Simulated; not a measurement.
# ScAl2: scans of the energy surface

Aim: for ScAl2, disturb the structure and relax it again and break the symmetry and see whether a relaxation comes back.

Program: an electronic-structure code. Level of theory: DFT r2SCAN, scalar-relativistic, plane waves, PAW. These are calculated values, not measurements.

1 further run of the same task is left out (set aside as unsound or not needed).

### 1 Starting point

The structure is cubic, space group Fd-3m (No. 227). The conventional cell has a = 7.555 Å, b = 7.555 Å, c = 7.555 Å, α = 90.00°, β = 90.00°, γ = 90.00°. Sc (site symmetry -43m) has 12 Al at 3.13 Å and 4 Sc at 3.27 Å as nearest neighbours. Al (site symmetry -3m) has 6 Al at 2.67 Å as nearest neighbours.

Structure file:

```xyz
6
Lattice="0.0000 3.7777 3.7777 3.7777 0.0000 3.7777 3.7777 3.7777 0.0000" Properties=species:S:1:pos:R:3 pbc="T T T"
Sc    3.7777    3.7777    3.7777
Sc    5.6665    5.6665    5.6665
Al    0.9444    0.9444    0.9444
Al    0.9444    2.8332    2.8332
Al    2.8332    0.9444    2.8332
Al    2.8332    2.8332    0.9444
```

It goes back to an entry of the Materials Project, which need not be the stable form.

It is the result of an earlier relaxation at this level (volume 17.97 Å³/atom; gap on the mesh: none (metal)).

### 2 The reference: the undisturbed cell on the scan's mesh

Contents of input.yaml:

```yaml
crystal:
  lattice:
    - [0.0, 3.7776526849, 3.7776526849]
    - [3.7776526849, 0.0, 3.7776526849]
    - [3.7776526849, 3.7776526849, 0.0]
  atoms:
    - { symbol: Sc, position: [0.5, 0.5, 0.5] }
    - { symbol: Sc, position: [0.75, 0.75, 0.75] }
    - { symbol: Al, position: [0.125, 0.125, 0.125] }
    - { symbol: Al, position: [0.625, 0.125, 0.125] }
    - { symbol: Al, position: [0.125, 0.625, 0.125] }
    - { symbol: Al, position: [0.125, 0.125, 0.625] }
basis:
  ecutwfc: 500
kpoints:
  mp_grid: { grid: [8, 8, 8] }
hamiltonian:
  xc: r2scan
scf:
  occupations: { method: gaussian, width: 0.15 }
output:
  forces: true
  stress: true
  eigenvalues: true
  write_density: true
  write_potential: true
  elf: true
  volumetric_format: npy
```

Launch:

```console
$ dft run input.yaml --threads 2 --pin off --max-ram 5120MiB --backend cpu --events-out ev --progress --plain --runs-dir out
```

Output, shortened:

```text
Warning: RAYON_NUM_THREADS=2 ignored (pool sized by the plan → 2); use --threads N
[...]
Pseudopotentials: kind: paw
Pseudopotential: Sc, paw, valence charge 11, recommended cutoff 500 eV (meta_gga), Sc.paw
Pseudopotential: Al, paw, valence charge 3, recommended cutoff 500 eV (meta_gga), Al.paw
Functional definition: r2SCAN
[...]
Crystal: 6 atoms, lattice volume = 107.819 Å³
Basis set: ecut = 500 eV, 2733 PW (Γ), exchange–correlation on 160×160×160 points (64 copies of the dense FFT grid, shifted against one another)
Bands: 23, of which v1, the nominal top of the filled ones, is band 17 counted from 1 (16 counted from 0)
Symmetry: 48 space group operations
[...]
SCF converged after 6 iterations
Free energy (F): -6446.064099 eV
[...]
E sigma→0 (E₀):  -6446.040969 eV
Entropy (-TS):   -0.046260 eV (-7.710 meV/atom)
Fermi energy:    9.082343 eV
[...]
--- Forces (eV/Å), atoms counted from 1 ---
  atom   1  Sc    -0.00000000     0.00000000     0.00000000
  atom   2  Sc    -0.00000000     0.00000000    -0.00000000
  atom   3  Al    -0.00000000     0.00000000     0.00000000
  atom   4  Al     0.00000000    -0.00000000    -0.00000000
  atom   5  Al     0.00000000     0.00000000     0.00000000
  atom   6  Al    -0.00000000     0.00000000    -0.00000000
[...]
--- Stress (GPa, compression-positive) ---
        0.043177       0.000000       0.000000
        0.000000       0.043177      -0.000000
        0.000000       0.000000       0.043177
  P = ⅓ Tr σ = 0.0432 GPa (0.432 kbar)
--- Band table (eV; the first three rows and the last of 29) ---
[... band rows left out ...]
[...]
```

Run time: 5.2 s. Hardware: 2 threads of Oxide Virtual Turin-like (Zen 5), shared host; peak memory 0.72 GiB.

The maps below are laid out on this run's own conventional cell (a, b, c = 7.555, 7.555, 7.555 Å).

Density in a lattice plane of the grid's cell (edges 7.56 and 7.56 Å, at 0.125 of the third edge), which holds Al.

Ten even steps from '0' (0.06 e/Å³) to '9' (0.54 e/Å³):
```
333222111124642112221113
332111111111211122310001
322111211111111123310001
221124542111122233331112
211126862111223333333332
111124542112221113333222
111111211122310001332111
211111111123310001322111
642111122233331112221124
963111223333333332211136
642112221113333222111124
211122310001332111111111
111123310001322111211111
122233331112221124542111
223333333332211126862111
221113333222111124542112
310001332111111111211122
310001322111211111111123
331112221124642111122233
333332211136963111223333
```
Columns run along the first of these edges and rows up along the second, over one cell in 24 and 20 even steps from the bottom left corner. Atoms in the plane (fractional): Al at (0.12, 0.12), Al at (0.62, 0.62), Al at (0.38, 0.38), Al at (0.87, 0.87).

ELF in the same plane.

Values, 12 rows by 12 columns:
```
0.61 0.57 0.44 0.36 0.31 0.11 0.10 0.10 0.44 0.58 0.03 0.02
0.59 0.44 0.10 0.10 0.11 0.31 0.35 0.44 0.57 0.59 0.05 0.03
0.64 0.36 0.09 0.28 0.10 0.36 0.64 0.58 0.59 0.69 0.59 0.58
0.35 0.31 0.11 0.09 0.10 0.44 0.59 0.03 0.05 0.59 0.57 0.44
0.10 0.11 0.31 0.36 0.44 0.57 0.61 0.02 0.03 0.58 0.44 0.10
0.27 0.10 0.35 0.64 0.59 0.61 0.69 0.61 0.59 0.64 0.35 0.10
0.10 0.10 0.44 0.58 0.03 0.02 0.61 0.57 0.44 0.36 0.31 0.11
0.35 0.44 0.57 0.59 0.05 0.03 0.59 0.44 0.10 0.10 0.11 0.31
0.64 0.58 0.59 0.69 0.59 0.58 0.64 0.36 0.09 0.28 0.10 0.36
0.59 0.03 0.05 0.59 0.57 0.44 0.35 0.31 0.11 0.09 0.10 0.44
0.61 0.02 0.03 0.58 0.44 0.10 0.10 0.11 0.31 0.36 0.44 0.57
0.69 0.61 0.59 0.64 0.35 0.10 0.27 0.10 0.35 0.64 0.59 0.61
```
Columns run along the first of these edges and rows up along the second, over one cell in 12 and 12 even steps from the bottom left corner. Atoms in the plane (fractional): Al at (0.12, 0.12), Al at (0.62, 0.62), Al at (0.38, 0.38), Al at (0.87, 0.87).

Both are smooth fields of the valence electrons: close to the nuclei they are not physical.


The reference gives a free energy of -6446.0641 eV, pressure 0.04 GPa, largest force 0.000 eV/Å and gap on the mesh none (metal).

### 3 Breaking the symmetry

Atom 3 moved 0.06 Å. Displacements in the unstrained cell, with the mean shift removed:

| atom | ux (Å) | uy (Å) | uz (Å) |
| --- | --- | --- | --- |
| Sc1 | 0.002 | -0.010 | 0.001 |
| Sc2 | 0.002 | -0.010 | 0.001 |
| Al3 | -0.011 | 0.048 | -0.007 |
| Al4 | 0.002 | -0.010 | 0.001 |
| Al5 | 0.002 | -0.010 | 0.001 |
| Al6 | 0.002 | -0.010 | 0.001 |

### 4 Single point of the disturbed structure

Contents of input.yaml:

```yaml
crystal:
  lattice:
    - [0.0, 3.7776526849, 3.7776526849]
    - [3.7776526849, 0.0, 3.7776526849]
    - [3.7776526849, 3.7776526849, 0.0]
  atoms:
    - { symbol: Sc, position: [0.4986215049, 0.5017426635, 0.4988169288] }
    - { symbol: Sc, position: [0.7486215049, 0.7517426635, 0.7488169288] }
    - { symbol: Al, position: [0.1318924757, 0.1162866824, 0.1309153562] }
    - { symbol: Al, position: [0.6236215049, 0.1267426635, 0.1238169288] }
    - { symbol: Al, position: [0.1236215049, 0.6267426635, 0.1238169288] }
    - { symbol: Al, position: [0.1236215049, 0.1267426635, 0.6238169288] }
basis:
  ecutwfc: 500
kpoints:
  mp_grid: { grid: [8, 8, 8] }
hamiltonian:
  xc: r2scan
scf:
  occupations: { method: gaussian, width: 0.15 }
output:
  forces: true
  stress: true
  eigenvalues: true
```

Launch:

```console
$ dft run input.yaml --threads 2 --pin off --max-ram 5120MiB --backend cpu --events-out ev --progress --plain --runs-dir out
```

Output, shortened:

```text
Warning: RAYON_NUM_THREADS=2 ignored (pool sized by the plan → 2); use --threads N
[...]
[... 4 set-up lines as earlier in the session ...]
[...]
Crystal: 6 atoms, lattice volume = 107.819 Å³
[...]
  atom   3  Al    -0.02158029    -0.38636960    -0.04451575
  atom   4  Al    -0.00736837     0.12533886     0.12777603
  atom   5  Al    -0.05008249     0.02283796    -0.05022303
  atom   6  Al     0.11664894     0.11413584    -0.00550778
[...]
--- Stress (GPa, compression-positive) ---
        0.074662       0.004387      -0.002460
        0.004387       0.098167       0.009488
       -0.002460       0.009488       0.077450
  P = ⅓ Tr σ = 0.0834 GPa (0.834 kbar)
--- Band table (eV; the first three rows and the last of 260) ---
[... band rows left out ...]
[...]
```

It took 44 s on 2 threads of Oxide Virtual Turin-like (Zen 5), shared host; peak memory 1.1 GiB.

(Continued in part 2 of 3.)
